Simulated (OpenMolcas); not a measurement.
# Tc³⁺ among point charges: CASSCF and CASPT2 levels and susceptibility

Aim: the splitting of the states of Tc³⁺ in the field of 4 point charges, its lowest levels with spin-orbit coupling and its magnetic susceptibility.

Method: state-averaged CASSCF and CASPT2, spin-orbit coupling by RASSI with atomic mean-field integrals. Code: OpenMolcas 26.06.

### 1 What is computed

* Species: Tc³⁺ (technetium, Z = 43, 40 electrons)
* Basis: ANO-RCC-VDZP [6s5p3d1f], 43 functions
* Scalar Hamiltonian: DKH2, point nucleus
* Inactive shells: 1s 2s 2p 3s 3p 3d 4s 4p
* Active space: 4 electrons in 5 orbitals (4d)
* Some configurations of this space: 4d4
* Orbitals: optimised for each spin and parity, averaged over all roots

The outer shells:

4d4
```
4d [↑ ][↑ ][↑ ][↑ ][  ]
```

The ion sits among 4 point charges of -1 e arranged as a square (D4h), 1.87 Å from the ion.

The work runs as a chain of OpenMolcas steps in one folder; each step below is one input file. Labels, J, g values, rates, χT and fits are worked out afterwards by a script from the matrices that RASSI stores. The input lists half of the charges; inversion (Group=XYZ) makes the rest.

### 2 GATEWAY and SEWARD: basis and integrals

Contents of a.inp:

```
&GATEWAY
Coord
1

Tc 0.0 0.0 0.0
Basis=ANO-RCC-VDZP
Group=XYZ
NoMove
AngMom=0.0 0.0 0.0
AMFI
XField
2 Angstrom 0
1.870000 0.000000 0.000000 -1.000000
0.000000 1.870000 0.000000 -1.000000
&SEWARD
```

On the command line:

```sh
OMP_NUM_THREADS=1 MOLCAS_MEM=1689 MOLCAS_PROJECT=a pymolcas a.inp > a.log
```

What it wrote:

```text
Basis set label: TC.ANO-RCC...6S5P3D1F.

      Electronic valence basis set:
      ------------------
      Associated Effective Charge  43.000000 au
      Associated Actual Charge     43.000000 au
      Nuclear Model: Point charge

      Shell  nPrim  nBasis  Cartesian Spherical Contaminant
         s      21       6        X
         p      18       5        X
         d      13       3                 X
         f       6       1                 X
                  Relativistic Douglas-Kroll-Hess integrals:
                    - DKH order of Hamiltonian: 2
                    - DKH order of Properties : 0
                  Atomic mean-field integrals
```

### 3 CASSCF: quintets of even parity, 5 roots

Contents of a.inp:

```
&RASSCF
FileOrb=start.orb
Symmetry=1
Spin=5
nActEl=4 0 0
Inactive=9 9
Ras2=5 0
CIRoot=5 5 1
SDav=5
CIMx=300
Iter=120 100
PrWF=0.3
OrbListing=Nothing
MaxOrb=0
>>> COPY $Project.JobIph JOB001
```

start.orb holds the contracted functions of the basis, ordered by shell, or the orbitals of the step before.

What it wrote, shortened:

```text
[...]
      Number of active orbitals                  5
[...]
      Spin quantum number                      2.0
[...]
      Active orbitals                            5   0
[...]
      Number of CSFs                             5
      Number of root(s) required                 5
[...]
      Convergence after  8 iterations
[...]
      Natural orbitals and occupation numbers for root  1
      sym 1:   1.000000   1.000000   1.000000   1.000000   0.000000
      Natural orbitals and occupation numbers for root  2
      sym 1:  -0.000000   1.000000   1.000000   1.000000   1.000000
      Natural orbitals and occupation numbers for root  3
      sym 1:   1.000000   1.000000   1.000000  -0.000000   1.000000
::    RASSCF root number  1 Total energy:  -4284.15693648
::    RASSCF root number  2 Total energy:  -4284.12455045
::    RASSCF root number  3 Total energy:  -4284.08418037
::    RASSCF root number  4 Total energy:  -4284.08418037
::    RASSCF root number  5 Total energy:  -4284.07350199
```

### 4 CASSCF: triplets of even parity, 45 roots

Contents of a.inp:

```
&RASSCF
FileOrb=start.orb
Symmetry=1
Spin=3
nActEl=4 0 0
Inactive=9 9
Ras2=5 0
CIRoot=45 45 1
SDav=45
CIMx=300
Iter=120 100
PrWF=0.3
OrbListing=Nothing
MaxOrb=0
>>> COPY $Project.JobIph JOB002
```

What it wrote, shortened:

```text
[...]
      Number of active orbitals                  5
[...]
      Spin quantum number                      1.0
[...]
      Active orbitals                            5   0
[...]
      Number of CSFs                            45
      Number of root(s) required                45
[...]
      Convergence after  7 iterations
[...]
      Natural orbitals and occupation numbers for root  1
      sym 1:   0.890771   1.101635   1.017409   0.951320   0.038865
      Natural orbitals and occupation numbers for root  2
      sym 1:   0.890771   0.951320   1.101635   1.017409   0.038865
      Natural orbitals and occupation numbers for root  3
      sym 1:   1.003764   0.988555   0.995317   0.995317   0.017048
::    RASSCF root number  1 Total energy:  -4284.07079496
::    RASSCF root number  2 Total energy:  -4284.07079496
::    RASSCF root number  3 Total energy:  -4284.07062336
[...]
::    RASSCF root number 27 Total energy:  -4283.98818276
::    RASSCF root number 28 Total energy:  -4283.98445142
::    RASSCF root number 29 Total energy:  -4283.97928859
::    RASSCF root number 30 Total energy:  -4283.97928859
```

### 5 CASSCF: singlets of even parity, 50 roots

Contents of a.inp:

```
&RASSCF
FileOrb=start.orb
Symmetry=1
Spin=1
nActEl=4 0 0
Inactive=9 9
Ras2=5 0
CIRoot=50 50 1
SDav=50
CIMx=300
Iter=120 100
PrWF=0.3
OrbListing=Nothing
MaxOrb=0
>>> COPY $Project.JobIph JOB003
```

On the command line:

```sh
OMP_NUM_THREADS=1 MOLCAS_MEM=1689 MOLCAS_PROJECT=a pymolcas a.inp > a.log
```

What it wrote, shortened:

```text
[...]
      Number of active orbitals                  5
[...]
      Spin quantum number                      0.0
[...]
      Active orbitals                            5   0
[...]
      Number of CSFs                            50
      Number of root(s) required                50
[...]
      Convergence after  6 iterations
[...]
      Natural orbitals and occupation numbers for root  1
      sym 1:   0.477872   1.412374   0.621255   1.412374   0.076126
      Natural orbitals and occupation numbers for root  2
      sym 1:   0.635224   1.346877   0.878960   1.116461   0.022477
      Natural orbitals and occupation numbers for root  3
      sym 1:   0.635224   1.116461   0.022477   1.346877   0.878960
::    RASSCF root number  1 Total energy:  -4284.03787830
::    RASSCF root number  2 Total energy:  -4284.03630713
::    RASSCF root number  3 Total energy:  -4284.03630713
[...]
::    RASSCF root number 27 Total energy:  -4283.95137599
::    RASSCF root number 28 Total energy:  -4283.94219875
::    RASSCF root number 29 Total energy:  -4283.94018034
::    RASSCF root number 30 Total energy:  -4283.94018034
```

[end of part 1 of 2]

Run times: of two timed runs behind this, the shorter took 6.9 s of wall time and the longer 23 s, on one thread (processor not recorded).
